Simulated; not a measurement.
# K2Lu3: from a guess to a relaxed structure, part 2 of 3

Aim: relax a trial structure of K2Lu3 and see where it ends.

DFT PBE, scalar-relativistic, plane waves, PAW.

## Step 3: Coarse relaxation

Input file input.yaml:

```yaml
crystal:
  lattice:
    - [5.2369091, 0.0, 0.0]
    - [0.0, 5.2369091, 0.0]
    - [0.0, 0.0, 5.2369091]
  atoms:
    - { symbol: K, position: [0.5, 0.5, 0.5] }
    - { symbol: K, position: [0.0, 0.0, 0.0] }
    - { symbol: Lu, position: [0.5, 0.0, 0.0] }
    - { symbol: Lu, position: [0.0, 0.5, 0.0] }
    - { symbol: Lu, position: [0.0, 0.0, 0.5] }
basis:
  ecutwfc: 420
kpoints:
  mp_grid: { grid: [4, 4, 4] }
hamiltonian:
  xc: pbe
scf:
  occupations: { method: gaussian, width: 0.1 }
  lower_state_search: "off"
output:
  forces: true
  stress: true
  eigenvalues: true
relax:
  adjacent_minimum: "off"
  f_tol: 0.04
  max_steps: 70
  cell: { stress_tol: 0.4 }
```

Run with:

```
$ dft run input.yaml --threads 1 --pin off --max-ram 2048MiB --backend cpu --events-out ev --progress --plain --runs-dir out
```

Output:

```text
Warning: RAYON_NUM_THREADS=1 ignored (pool sized by the plan → 1); use --threads N
Engine: dft, aarch64-unknown-linux-gnu
Pseudopotentials: kind: paw
Pseudopotential: K, paw, valence charge 9, recommended cutoff 420 eV (normal), K.paw
Pseudopotential: Lu, paw, valence charge 25, recommended cutoff 420 eV (normal), Lu.paw
Functional definition: PBE
  parameter kappa = 0.804
  parameter beta = 0.06672455060314922
  exchange = pbe_x(kappa = kappa, mu = beta*pi^2/3)
  correlation = pbe_c(beta = beta)
Crystal: 5 atoms, lattice volume = 143.623 Å³
Basis set: ecut = 420 eV, 2801 PW (Γ), exchange–correlation on 72×72×72 points (8 copies of the dense FFT grid, shifted against one another)
Bands: 56, of which v1, the nominal top of the filled ones, is band 47 counted from 1 (46 counted from 0)
Symmetry: 48 space group operations
Space group: Pm-3m (ITA 221), of the structure as read, at distance tolerance 5.2e-5 Å
k-points: 10 of 64
Non-local potential: K, projectors of the file, l = 0: 3, l = 1: 2, l = 2: 2
Non-local potential: Lu, projectors of the file, l = 0: 3, l = 1: 2, l = 2: 2, l = 3: 3
PAW form: soft (Blöchl's): semilocal exchange-correlation on the pseudo side does not see the compensation charge
PAW one-centre angular grid: K, 110 points (default); XC on 64 Gauss nodes
PAW one-centre angular grid: Lu, 590 points (default); XC on 64 Gauss nodes
Initial density: superposition of atomic densities (neutral atoms: chi_scale 0, normalization atom), corrected by the library's trained network
Initial wavefunctions: pseudopotential atomic-orbital guess
Functional: x = pbe(κ = 0.804, μ = 0.2195149727645171), c = pbe(β = 0.06672455060314922)
SCF iter   1: F=—  HF=-47265.184164 eV  |F-HF|=—  |Δ(HF+E_count)|=         —  Δρ=8.76e-3  dr2=2.72e-1  ethr=1.77e-3  ⟨swp⟩=7.7  Hψ=2543  notcnv=0
preconditioner: auto → Resta (q_TF=auto, 2.538 Å⁻¹)  ε∞=5.9  [insulator: Δε(μ)=0.106 eV  Ē_g=12.729 eV  σ=0.100 eV  W_gap=0.52  n_scr=32 (ndim 8)  ℏωp=28.2 eV  f_vac=0.000  D(μ)=3.61/eV (n_scr^D=26)  ε∞_Penn≈5.9]
SCF iter   2: F=—  HF=-47265.128941 eV  |F-HF|=—  |Δ(HF+E_count)|=   5.52e-2  Δρ=5.16e-3  dr2=8.22e-2  ethr=2.92e-4  ⟨swp⟩=3.0  Hψ=1184  notcnv=0  defer=16
preconditioner: auto → Kerker (q_TF=auto, 2.538 Å⁻¹)  [metal: Δε(μ)=0.095 eV  Ē_g=12.781 eV  σ=0.100 eV  W_gap=0.48  n_scr=32 (ndim 8)  ℏωp=28.2 eV  f_vac=0.000  D(μ)=3.99/eV (n_scr^D=26)]
SCF iter   3: F=—  HF=-47265.122880 eV  |F-HF|=—  |Δ(HF+E_count)|=   6.06e-3  Δρ=2.46e-3  dr2=9.66e-3  ethr=8.83e-5  ⟨swp⟩=2.4  Hψ=831  notcnv=0  defer=16
SCF iter   4: F=—  HF=-47265.109998 eV  |F-HF|=—  |Δ(HF+E_count)|=   1.29e-2  Δρ=1.35e-3  dr2=4.21e-3  ethr=1.04e-5  ⟨swp⟩=2.7  Hψ=1167  notcnv=0  defer=37
SCF iter   5: F=—  HF=-47265.109175 eV  |F-HF|=—  |Δ(HF+E_count)|=   8.22e-4  Δρ=4.67e-4  dr2=6.53e-4  ethr=4.53e-6  ⟨swp⟩=2.0  Hψ=842  notcnv=0  defer=37
SCF iter   6: F=—  HF=-47265.109085 eV  |F-HF|=—  |Δ(HF+E_count)|=   9.06e-5  Δρ=1.77e-4  dr2=6.94e-5  ethr=7.02e-7  ⟨swp⟩=2.1  Hψ=918  notcnv=0  defer=37
SCF iter   7: F=—  HF=-47265.108458 eV  |F-HF|=—  |Δ(HF+E_count)|=   6.26e-4  Δρ=5.86e-5  dr2=5.47e-6  ethr=7.46e-8  ⟨swp⟩=2.1  Hψ=989  notcnv=0  defer=37
SCF iter   8: F=—  HF=-47265.108457 eV  |F-HF|=—  |Δ(HF+E_count)|=   1.08e-6  Δρ=2.54e-5  dr2=7.41e-7  ethr=5.88e-9  ⟨swp⟩=2.9  Hψ=1028  notcnv=0  defer=37
SCF iter   9: F=—  HF=-47265.108457 eV  |F-HF|=—  |Δ(HF+E_count)|=   4.59e-8  Δρ=8.35e-6  dr2=1.79e-7  ethr=7.97e-10  ⟨swp⟩=2.1  Hψ=896  notcnv=0  defer=37
SCF iter  10: F=-47265.108457 eV  HF=-47265.108457 eV  |F-HF|=1.28e-8  |Δ(HF+E_count)|=   6.96e-8  Δρ=2.53e-6  dr2=1.28e-8  ethr=1.08e-10  ⟨swp⟩=13.2  Hψ=3393  notcnv=0
SCF 1 converged in 10 iterations: F = -47265.108457 eV  dr2 = 1.28e-8
relax step   1: F+E_penalty+E_count = -47265.10845715 eV  Δ(F+E_penalty+E_count) = +0.000e0 eV  max|allowed force component| = 4.376e-29 eV/Å  Δτ_max = 0.0000 Å  P = +7.563 GPa  Ω = 143.623 Å³  (10 SCF iters, dr2 threshold 1.00e-7 eV, accepted)
Crystal: 5 atoms, lattice volume = 165.669 Å³
Basis set: ecut = 420 eV, 3239 PW (Γ), exchange–correlation on 72×72×72 points (8 copies of the dense FFT grid, shifted against one another)
Initial density: handed on by an earlier stage of this run
Initial wavefunctions: those handed on with the density
iter 1 solved again at ethr=6.72e-5 eV; its pass at ethr=3.10e-3 eV (dr2=6.25e-2 eV) is discarded
SCF iter   1: F=—  HF=-47265.839785 eV  |F-HF|=—  |Δ(HF+E_count)|=         —  Δρ=4.11e-3  dr2=5.55e-2  ethr=6.72e-5  ⟨swp⟩=2.3  Hψ=4377  notcnv=0
preconditioner: auto → Kerker (q_TF=auto, 2.478 Å⁻¹)  [metal: Δε(μ)=0.055 eV  Ē_g=8.277 eV  σ=0.100 eV  W_gap=0.28  n_scr=32 (ndim 8)  ℏωp=23.3 eV  f_vac=0.000  D(μ)=5.36/eV (n_scr^D=32)]
SCF iter   2: F=—  HF=-47265.832409 eV  |F-HF|=—  |Δ(HF+E_count)|=   7.38e-3  Δρ=2.55e-3  dr2=3.37e-2  ethr=5.96e-5  ⟨swp⟩=2.0  Hψ=789  notcnv=0
SCF iter   3: F=—  HF=-47265.829508 eV  |F-HF|=—  |Δ(HF+E_count)|=   2.90e-3  Δρ=1.26e-3  dr2=9.94e-3  ethr=3.63e-5  ⟨swp⟩=2.0  Hψ=976  notcnv=0
SCF iter   4: F=—  HF=-47265.825383 eV  |F-HF|=—  |Δ(HF+E_count)|=   4.12e-3  Δρ=1.05e-3  dr2=2.47e-3  ethr=1.07e-5  ⟨swp⟩=2.8  Hψ=1372  notcnv=0
SCF iter   5: F=—  HF=-47265.824906 eV  |F-HF|=—  |Δ(HF+E_count)|=   4.78e-4  Δρ=6.99e-4  dr2=7.55e-4  ethr=2.66e-6  ⟨swp⟩=2.9  Hψ=1366  notcnv=0
SCF iter   6: F=—  HF=-47265.824623 eV  |F-HF|=—  |Δ(HF+E_count)|=   2.82e-4  Δρ=1.93e-4  dr2=1.21e-4  ethr=8.12e-7  ⟨swp⟩=3.8  Hψ=1316  notcnv=0
SCF iter   7: F=—  HF=-47265.824330 eV  |F-HF|=—  |Δ(HF+E_count)|=   2.93e-4  Δρ=1.39e-4  dr2=3.18e-5  ethr=1.30e-7  ⟨swp⟩=3.4  Hψ=1391  notcnv=0
SCF iter   8: F=—  HF=-47265.824316 eV  |F-HF|=—  |Δ(HF+E_count)|=   1.44e-5  Δρ=2.77e-5  dr2=1.06e-6  ethr=3.42e-8  ⟨swp⟩=3.5  Hψ=1473  notcnv=0
SCF iter   9: F=—  HF=-47265.824316 eV  |F-HF|=—  |Δ(HF+E_count)|=   4.26e-7  Δρ=2.62e-5  dr2=8.01e-7  ethr=5.38e-10  ⟨swp⟩=14.5  Hψ=4038  notcnv=0
SCF iter  10: F=-47265.824316 eV  HF=-47265.824316 eV  |F-HF|=1.76e-8  |Δ(HF+E_count)|=   1.87e-7  Δρ=3.34e-6  dr2=1.92e-8  ethr=5.38e-10  ⟨swp⟩=4.5  Hψ=2930  notcnv=0
SCF 2 converged in 10 iterations: F = -47265.824316 eV  dr2 = 1.92e-8
relax step   2: F+E_penalty+E_count = -47265.82431585 eV  Δ(F+E_penalty+E_count) = -7.159e-1 eV  max|allowed force component| = 7.941e-30 eV/Å  Δτ_max = 0.0000 Å  P = +3.191 GPa  Ω = 165.669 Å³  energy of the carried Pulay correction = -3.716e-3 eV  (10 SCF iters, dr2 threshold 5.00e-7 eV, accepted)
Crystal: 5 atoms, lattice volume = 186.488 Å³
Basis set: ecut = 420 eV, 3743 PW (Γ), exchange–correlation on 72×72×72 points (8 copies of the dense FFT grid, shifted against one another)
iter 1 solved again at ethr=3.08e-5 eV; its pass at ethr=3.10e-3 eV (dr2=2.87e-2 eV) is discarded
SCF iter   1: F=—  HF=-47266.065433 eV  |F-HF|=—  |Δ(HF+E_count)|=         —  Δρ=2.68e-3  dr2=2.85e-2  ethr=3.08e-5  ⟨swp⟩=2.8  Hψ=4606  notcnv=0
preconditioner: auto → Kerker (q_TF=auto, 2.430 Å⁻¹)  [metal: Δε(μ)=0.097 eV  Ē_g=8.231 eV  σ=0.100 eV  W_gap=0.47  n_scr=32 (ndim 8)  ℏωp=21.9 eV  f_vac=0.000  D(μ)=6.91/eV (n_scr^D=56)]
SCF iter   2: F=—  HF=-47266.062621 eV  |F-HF|=—  |Δ(HF+E_count)|=   2.81e-3  Δρ=1.67e-3  dr2=1.70e-2  ethr=3.07e-5  ⟨swp⟩=2.0  Hψ=785  notcnv=0
SCF iter   3: F=—  HF=-47266.062256 eV  |F-HF|=—  |Δ(HF+E_count)|=   3.65e-4  Δρ=8.83e-4  dr2=4.24e-3  ethr=1.83e-5  ⟨swp⟩=2.0  Hψ=1002  notcnv=0
SCF iter   4: F=—  HF=-47266.059529 eV  |F-HF|=—  |Δ(HF+E_count)|=   2.73e-3  Δρ=5.85e-4  dr2=1.00e-3  ethr=4.56e-6  ⟨swp⟩=3.3  Hψ=1560  notcnv=0
SCF iter   5: F=—  HF=-47266.059313 eV  |F-HF|=—  |Δ(HF+E_count)|=   2.17e-4  Δρ=2.93e-4  dr2=2.04e-4  ethr=1.08e-6  ⟨swp⟩=2.3  Hψ=984  notcnv=0
SCF iter   6: F=—  HF=-47266.059579 eV  |F-HF|=—  |Δ(HF+E_count)|=   2.66e-4  Δρ=1.05e-4  dr2=4.73e-5  ethr=2.20e-7  ⟨swp⟩=3.0  Hψ=1271  notcnv=0
SCF iter   7: F=—  HF=-47266.059567 eV  |F-HF|=—  |Δ(HF+E_count)|=   1.20e-5  Δρ=4.06e-5  dr2=7.32e-6  ethr=5.08e-8  ⟨swp⟩=2.2  Hψ=1061  notcnv=0
SCF iter   8: F=—  HF=-47266.059565 eV  |F-HF|=—  |Δ(HF+E_count)|=   1.75e-6  Δρ=1.92e-5  dr2=5.72e-7  ethr=7.87e-9  ⟨swp⟩=2.7  Hψ=1130  notcnv=0
SCF iter   9: F=-47266.059565 eV  HF=-47266.059565 eV  |F-HF|=1.54e-7  |Δ(HF+E_count)|=   1.59e-7  Δρ=9.62e-6  dr2=1.29e-7  ethr=5.38e-10  ⟨swp⟩=12.6  Hψ=3233  notcnv=0
SCF 3 converged in 9 iterations: F = -47266.059565 eV  dr2 = 1.29e-7
relax step   3: F+E_penalty+E_count = -47266.05956472 eV  Δ(F+E_penalty+E_count) = -2.352e-1 eV  max|allowed force component| = 5.416e-29 eV/Å  Δτ_max = 0.0000 Å  P = +0.695 GPa  Ω = 186.488 Å³  energy of the carried Pulay correction = -6.774e-3 eV  (9 SCF iters, dr2 threshold 5.00e-7 eV, accepted)
Crystal: 5 atoms, lattice volume = 193.600 Å³
Basis set: ecut = 420 eV, 3791 PW (Γ), exchange–correlation on 72×72×72 points (8 copies of the dense FFT grid, shifted against one another)
iter 1 solved again at ethr=2.55e-6 eV; its pass at ethr=3.10e-3 eV (dr2=2.37e-3 eV) is discarded
SCF iter   1: F=—  HF=-47266.075592 eV  |F-HF|=—  |Δ(HF+E_count)|=         —  Δρ=7.72e-4  dr2=2.38e-3  ethr=2.55e-6  ⟨swp⟩=4.0  Hψ=4076  notcnv=0
preconditioner: auto → Kerker (q_TF=auto, 2.414 Å⁻¹)  [metal: Δε(μ)=0.074 eV  Ē_g=8.193 eV  σ=0.100 eV  W_gap=0.38  n_scr=32 (ndim 8)  ℏωp=21.5 eV  f_vac=0.000  D(μ)=7.29/eV (n_scr^D=56)]
SCF iter   2: F=—  HF=-47266.075439 eV  |F-HF|=—  |Δ(HF+E_count)|=   1.53e-4  Δρ=4.82e-4  dr2=1.35e-3  ethr=2.55e-6  ⟨swp⟩=2.4  Hψ=974  notcnv=0
SCF iter   3: F=—  HF=-47266.075505 eV  |F-HF|=—  |Δ(HF+E_count)|=   6.55e-5  Δρ=3.03e-4  dr2=3.07e-4  ethr=1.46e-6  ⟨swp⟩=3.1  Hψ=1276  notcnv=0
SCF iter   4: F=—  HF=-47266.075225 eV  |F-HF|=—  |Δ(HF+E_count)|=   2.80e-4  Δρ=1.55e-4  dr2=7.30e-5  ethr=3.30e-7  ⟨swp⟩=3.0  Hψ=1427  notcnv=0
SCF iter   5: F=—  HF=-47266.075736 eV  |F-HF|=—  |Δ(HF+E_count)|=   5.11e-4  Δρ=5.39e-5  dr2=1.19e-5  ethr=7.85e-8  ⟨swp⟩=2.8  Hψ=1241  notcnv=0
SCF iter   6: F=—  HF=-47266.075734 eV  |F-HF|=—  |Δ(HF+E_count)|=   2.06e-6  Δρ=2.87e-5  dr2=3.48e-6  ethr=1.28e-8  ⟨swp⟩=3.0  Hψ=1230  notcnv=0
SCF iter   7: F=-47266.075733 eV  HF=-47266.075733 eV  |F-HF|=1.88e-7  |Δ(HF+E_count)|=   7.35e-7  Δρ=8.76e-6  dr2=3.62e-7  ethr=5.38e-10  ⟨swp⟩=8.0  Hψ=3924  notcnv=0
SCF 4 converged in 7 iterations: F = -47266.075733 eV  dr2 = 3.62e-7
relax step   4: F+E_penalty+E_count = -47266.07573313 eV  Δ(F+E_penalty+E_count) = -1.617e-2 eV  max|allowed force component| = 1.147e-28 eV/Å  Δτ_max = 0.0000 Å  P = +0.093 GPa  Ω = 193.600 Å³  energy of the carried Pulay correction = -7.733e-3 eV  (7 SCF iters, dr2 threshold 5.00e-7 eV, accepted)
Basis set: ecut = 420 eV, 3791 PW (Γ), exchange–correlation on 80×80×80 points (8 copies of the dense FFT grid, shifted against one another)
Initial wavefunctions: pseudopotential atomic-orbital guess (no wavefunctions were taken with the density)
iter 1 solved again at ethr=3.81e-7 eV; its pass at ethr=3.10e-3 eV (dr2=3.54e-4 eV) is discarded
SCF iter   1: F=—  HF=-47266.089062 eV  |F-HF|=—  |Δ(HF+E_count)|=         —  Δρ=5.27e-4  dr2=7.01e-5  ethr=3.81e-7  ⟨swp⟩=4.0  Hψ=4276  notcnv=0
preconditioner: auto → Kerker (q_TF=auto, 2.414 Å⁻¹)  [metal: Δε(μ)=0.082 eV  Ē_g=8.182 eV  σ=0.100 eV  W_gap=0.41  n_scr=32 (ndim 8)  ℏωp=21.5 eV  f_vac=0.000  D(μ)=7.23/eV (n_scr^D=56)]
SCF iter   2: F=—  HF=-47266.089968 eV  |F-HF|=—  |Δ(HF+E_count)|=   9.07e-4  Δρ=2.71e-4  dr2=2.63e-5  ethr=7.53e-8  ⟨swp⟩=3.1  Hψ=1294  notcnv=0
SCF iter   3: F=—  HF=-47266.090063 eV  |F-HF|=—  |Δ(HF+E_count)|=   9.47e-5  Δρ=2.01e-4  dr2=1.01e-5  ethr=2.83e-8  ⟨swp⟩=2.9  Hψ=1339  notcnv=0
SCF iter   4: F=—  HF=-47266.090227 eV  |F-HF|=—  |Δ(HF+E_count)|=   1.64e-4  Δρ=1.92e-5  dr2=2.92e-7  ethr=1.09e-8  ⟨swp⟩=2.0  Hψ=1000  notcnv=0
SCF iter   5: F=—  HF=-47266.090225 eV  |F-HF|=—  |Δ(HF+E_count)|=   1.62e-6  Δρ=4.28e-6  dr2=6.01e-8  ethr=3.14e-10  ⟨swp⟩=2.3  Hψ=1076  notcnv=0
SCF iter   6: F=—  HF=-47266.090225 eV  |F-HF|=—  |Δ(HF+E_count)|=   1.61e-8  Δρ=1.22e-6  dr2=9.42e-9  ethr=6.46e-11  ⟨swp⟩=2.2  Hψ=1028  notcnv=0
SCF iter   7: F=-47266.090225 eV  HF=-47266.090225 eV  |F-HF|=1.30e-9  |Δ(HF+E_count)|=   3.11e-9  Δρ=4.94e-7  dr2=1.35e-9  ethr=3.44e-12  ⟨swp⟩=8.3  Hψ=3180  notcnv=0
SCF 5 converged in 7 iterations: F = -47266.090225 eV  dr2 = 1.35e-9
relax step   5: F+E_penalty+E_count = -47266.09022507 eV  Δ(F+E_penalty+E_count) = -1.449e-2 eV  max|allowed force component| = 3.413e-29 eV/Å  Δτ_max = 0.0000 Å  P = +0.150 GPa  Ω = 193.600 Å³  stress off target by 1.50e-1 GPa  SCF on the basis re-selected at this cell (its energy is not comparable with the rows above)  (7 SCF iters)
basis re-selected at this cell: Δ(F+E_penalty+E_count) = -1.449e-2 eV, ΔP = +0.057 GPa vs the last step (what re-selecting the basis moved, of the pressure what is left beyond the Pulay correction that the steps carried, after the strain that the cell walked since its last selection, with what the two solves' SCF thresholds leave and, on support functions, any second-order correction that the steps lacked; it is no measure of the basis error at this ecutwfc). The dense FFT grid was sized anew with the basis: this SCF ran on 40×40×40 points, the steps before it on 36×36×36, so part of this shift can come from that change (see relax.cell in the input reference). This SCF's stress stands 1.50e-1 GPa from its target on what of the cell is left free (relax.cell.stress_tol is 4.00e-1 GPa) and its largest allowed force component is 3.41e-29 eV/Å (relax.f_tol is 4.00e-2 eV/Å): within both
SCF converged after 7 iterations
Free energy (F): -47266.090225 eV
Harris-Foulkes:  -47266.090225 eV  (|F-HF|=1.30e-9)
Internal energy: -47266.054065 eV  (E = F + TS)
E sigma→0 (E₀):  -47266.072145 eV
Entropy (-TS):   -0.036160 eV (-7.232 meV/atom)
Fermi energy:    7.596631 eV
--- Per-component energies (eV) ---
  E_band       = -701.262495
  E_kinetic    = 1750.966640
  E_local      = -25803.933588  (includes V_loc(G=0)·N_el)
  E_nonlocal   = 1763.002719
  E_hartree    = 10841.997530
  E_xc         = -916.685112
  E_vxc        = -1093.904191  (∫ρ·V_xc dr)
  E_paw        = -23687.979428  (= ΣΔE_a)
  E_vpaw       = 998.610332  (= ΣTr[D̂ρ^β])
  E_aug_tail   = 0.000107  (compensation charges beyond the density's cutoff)
  E_ewald      = -11213.422932
  E_smearing   = -0.036160  (= −TS)
  E_closure    = -0.000000  (closes the sum)
  Σ components = -47266.090225   (vs F -47266.090225, Δ=0.00e0)
--- Forces (eV/Å), atoms counted from 1 ---
  atom   1  K     -0.00000000    -0.00000000     0.00000000
  atom   2  K      0.00000000     0.00000000     0.00000000
  atom   3  Lu    -0.00000000     0.00000000    -0.00000000
  atom   4  Lu     0.00000000     0.00000000     0.00000000
  atom   5  Lu    -0.00000000    -0.00000000     0.00000000
  max |Σ_I F_I| component: 6.07e-29 eV/Å
--- Stress (GPa, compression-positive) ---
        0.149917       0.000000      -0.000000
        0.000000       0.149917      -0.000000
       -0.000000      -0.000000       0.149917
  P = ⅓ Tr σ = 0.1499 GPa (1.499 kbar)
--- Band table (eV; the first three rows and the last of 10) ---
  k-point 0: bands = ["-49.6867", "-49.6843", "-49.6843", "-23.7636", "-22.8282", "-20.4346", "-20.4346", "-20.4346", "-20.2795", "-20.2795", "-20.2795", "-20.2779", "-20.2779", "-20.2779", "-7.4028", "-7.4028", "-7.4028", "-6.3457", "-6.3457", "-6.3457", "1.5831", "1.5831", "1.5831", "1.5946", "1.5946", "1.5946", "1.5972", "1.5972", "1.5972", "1.6113", "1.6113", "1.6113", "1.6132", "1.6145", "1.6145", "1.6145", "1.6261", "1.6261", "1.6261", "1.6314", "1.6314", "3.4944", "6.7376", "6.7376", "6.9976", "6.9976", "6.9976", "7.8711", "8.8517", "8.8517", "8.9753", "8.9753", "8.9753", "9.7836", "9.7836", "9.7836"]
  k-point 1: bands = ["-49.6864", "-49.6846", "-49.6843", "-23.7753", "-22.8282", "-20.4332", "-20.4332", "-20.4069", "-20.2819", "-20.2803", "-20.2803", "-20.2785", "-20.2785", "-20.2780", "-7.4785", "-7.4051", "-7.4051", "-6.3496", "-6.3460", "-6.3460", "1.5785", "1.5836", "1.5836", "1.5929", "1.5929", "1.5952", "1.5953", "1.5964", "1.5964", "1.6108", "1.6120", "1.6120", "1.6143", "1.6143", "1.6150", "1.6153", "1.6239", "1.6251", "1.6251", "1.6288", "1.6314", "3.8533", "6.2102", "7.0882", "7.0909", "7.1978", "7.1978", "7.9224", "8.7216", "8.7216", "8.7712", "9.0176", "9.3003", "9.5333", "9.8583", "9.8583"]
  k-point 2: bands = ["-49.6859", "-49.6851", "-49.6843", "-23.7868", "-22.8283", "-20.4317", "-20.4317", "-20.3779", "-20.2857", "-20.2815", "-20.2815", "-20.2787", "-20.2787", "-20.2782", "-7.5529", "-7.4075", "-7.4075", "-6.3535", "-6.3462", "-6.3462", "1.5736", "1.5845", "1.5845", "1.5902", "1.5902", "1.5939", "1.5961", "1.5962", "1.5962", "1.6103", "1.6129", "1.6129", "1.6140", "1.6140", "1.6163", "1.6188", "1.6208", "1.6240", "1.6240", "1.6247", "1.6313", "4.5387", "5.2826", "7.1935", "7.4832", "7.4832", "7.9766", "8.1049", "8.1353", "8.4031", "8.4031", "9.0774", "9.2835", "9.4989", "9.9197", "9.9197"]
  k-point 9: bands = ["-49.6851", "-49.6851", "-49.6851", "-23.8326", "-22.8280", "-20.3930", "-20.3930", "-20.3481", "-20.3035", "-20.3035", "-20.3035", "-20.2601", "-20.2601", "-20.2601", "-7.5630", "-7.5630", "-7.5630", "-6.3500", "-6.3500", "-6.3500", "1.5736", "1.5748", "1.5748", "1.5768", "1.5768", "1.5768", "1.6036", "1.6036", "1.6036", "1.6096", "1.6096", "1.6096", "1.6153", "1.6153", "1.6169", "1.6169", "1.6169", "1.6266", "1.6266", "1.6266", "1.6367", "6.1222", "6.1222", "6.1222", "7.2856", "7.6632", "7.6632", "7.6632", "8.2543", "8.9935", "8.9935", "8.9935", "10.0826", "10.0826", "10.0826", "10.3124"]
--- Relaxed structure (4 steps of the walk, 4 accepted, 1 SCFs on fresh bases) ---
  F+E_penalty+E_count = -47266.09022507 eV   max|allowed force component| = 3.413e-29 eV/Å   (the final SCF, on the basis selected at the relaxed cell)
  cell:  # Å, volume = 193.5996 Å³
    - [5.784975186657124, 2.5839560087195413e-33, 5.135813185032629e-34]
    - [2.5839560087195413e-33, 5.784975186657124, 0.0]
    - [0.0, 0.0, 5.7849751866571255]
  atoms:
    - { symbol: K, position: [0.5, 0.5, 0.4999999999999999] }
    - { symbol: K, position: [2.4517387487718772e-36, 1.4652969863026378e-36, -4.597010152719807e-37] }
    - { symbol: Lu, position: [0.5, -1.4078343591472272e-36, -1.992037733097971e-36] }
    - { symbol: Lu, position: [1.7775105926139806e-35, 0.5, -1.2258693742741666e-36] }
    - { symbol: Lu, position: [2.6969126232895013e-35, -2.174002718450457e-36, 0.4999999999999999] }
```

Wall time 36 s (1 thread of Arm Neoverse V2, shared host); peak memory 0.44 GiB.

The steps of the relaxation:

```
step  E - E(step 1) (eV/cell)  largest force component (eV/Å)  pressure (GPa)  volume (Å³)
   1                   0.0000                          0.0000            7.56       143.62
   2                  -0.7159                          0.0000            3.19       165.67
   3                  -0.9511                          0.0000            0.70       186.49
   4                  -0.9673                          0.0000            0.09       193.60
   5                  -0.9818                          0.0000            0.15       193.60
```

Step 1 is the start. Step 5 repeats the geometry before it on a plane-wave basis chosen anew for that cell, so its energy need not be comparable with the rows above.

|  | before | after | change |
| --- | --- | --- | --- |
| a (Å) | 5.237 | 5.785 | +10.5 % |
| b (Å) | 5.237 | 5.785 | +10.5 % |
| c (Å) | 5.237 | 5.785 | +10.5 % |
| volume (Å³/atom) | 28.72 | 38.72 | +34.8 % |
| shortest distance (Å) | 2.618 | 2.892 | +10.5 % |
| space group (0.01 Å) | Pm-3m | Pm-3m | same |

The run keeps the 48 symmetry operations of the start, so it could not have lowered the symmetry.

(Continued in part 3 of 3.)
